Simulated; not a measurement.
Program: an electronic-structure code.

Input:

```yaml
crystal:
  lattice:
    - [-7.785146, -4.617424, 0.0]
    - [2.653953, -4.617424, 0.0]
    - [0.083817, 2.68278, 5.079596]
  atoms:
    - { symbol: Ag, position: [0.50228239, 0.4819372, -0.0147159] }
    - { symbol: Sn, position: [0.25357203, 0.73503627, 0.51725642] }
    - { symbol: F, position: [0.93370458, 0.47656267, 0.71104513] }
    - { symbol: F, position: [0.06438389, 0.44525235, 0.33087395] }
    - { symbol: F, position: [0.68115585, 0.460899, 0.26899516] }
    - { symbol: F, position: [0.30762463, 0.60828713, 0.80222167] }
    - { symbol: F, position: [0.38187399, 0.47260459, 0.23977486] }
    - { symbol: F, position: [0.61383721, 0.48156719, 0.69196845] }
    - { symbol: Ag, position: [-0.00322901, 0.03511188, -0.00075432] }
    - { symbol: Sn, position: [0.75585401, 0.25527587, 0.49042086] }
    - { symbol: F, position: [0.42860295, 0.00373449, 0.72927647] }
    - { symbol: F, position: [0.58573149, 0.98982167, 0.3190668] }
    - { symbol: F, position: [0.1599404, 0.93841961, 0.27994015] }
    - { symbol: F, position: [0.81704062, 0.06426662, 0.72565938] }
    - { symbol: F, position: [0.85390247, 0.99749641, 0.19388043] }
    - { symbol: F, position: [0.11867875, 0.02482168, 0.74716273] }
basis:
  ecutwfc: 420.0
kpoints:
  mp_grid: { grid: [1, 2, 2] }
hamiltonian:
  xc: pbesol
scf:
  occupations: { method: fermi_dirac, width: 0.05 }
  lower_state_search: "off"
  max_iter: 3
md:
  timestep: 2
  n_steps: 25
  ensemble: nve
  temperature: 1120.0
  initial_velocities: maxwell_boltzmann
  seed: 795095
```

Launched with:

```bash
$ dft run input.yaml --threads 1 --pin off --max-ram 3072MiB --backend cpu --events-out ev --progress --plain --runs-dir out
```

Does this input run?

The calculation stopped without meeting its thresholds.

```
[...]
Error: did not converge after 3 iterations: dr2 = 3.90e-2 (threshold 1.60e-8), under the density mixer `msr1`, which `scf.mixing.algorithm: auto` chose by the deck's other keys (type `scf.mixing.algorithm: msr1` to keep it); raise `scf.max_iter`, which need not help a stalled SCF, or adjust the mixing (`scf.mixing`) or, under a smearing, its width (`scf.occupations.width`, in either direction: another width is another result); this run sums exchange and correlation on more points than the dense …
```

Cost: the run behind this (16 atoms in its input, 3 SCF iterations) lasted 3.8 s of wall time on one thread of Arm Neoverse V1, with a peak memory of 0.47 GiB. The host was shared, and the program was a development build.
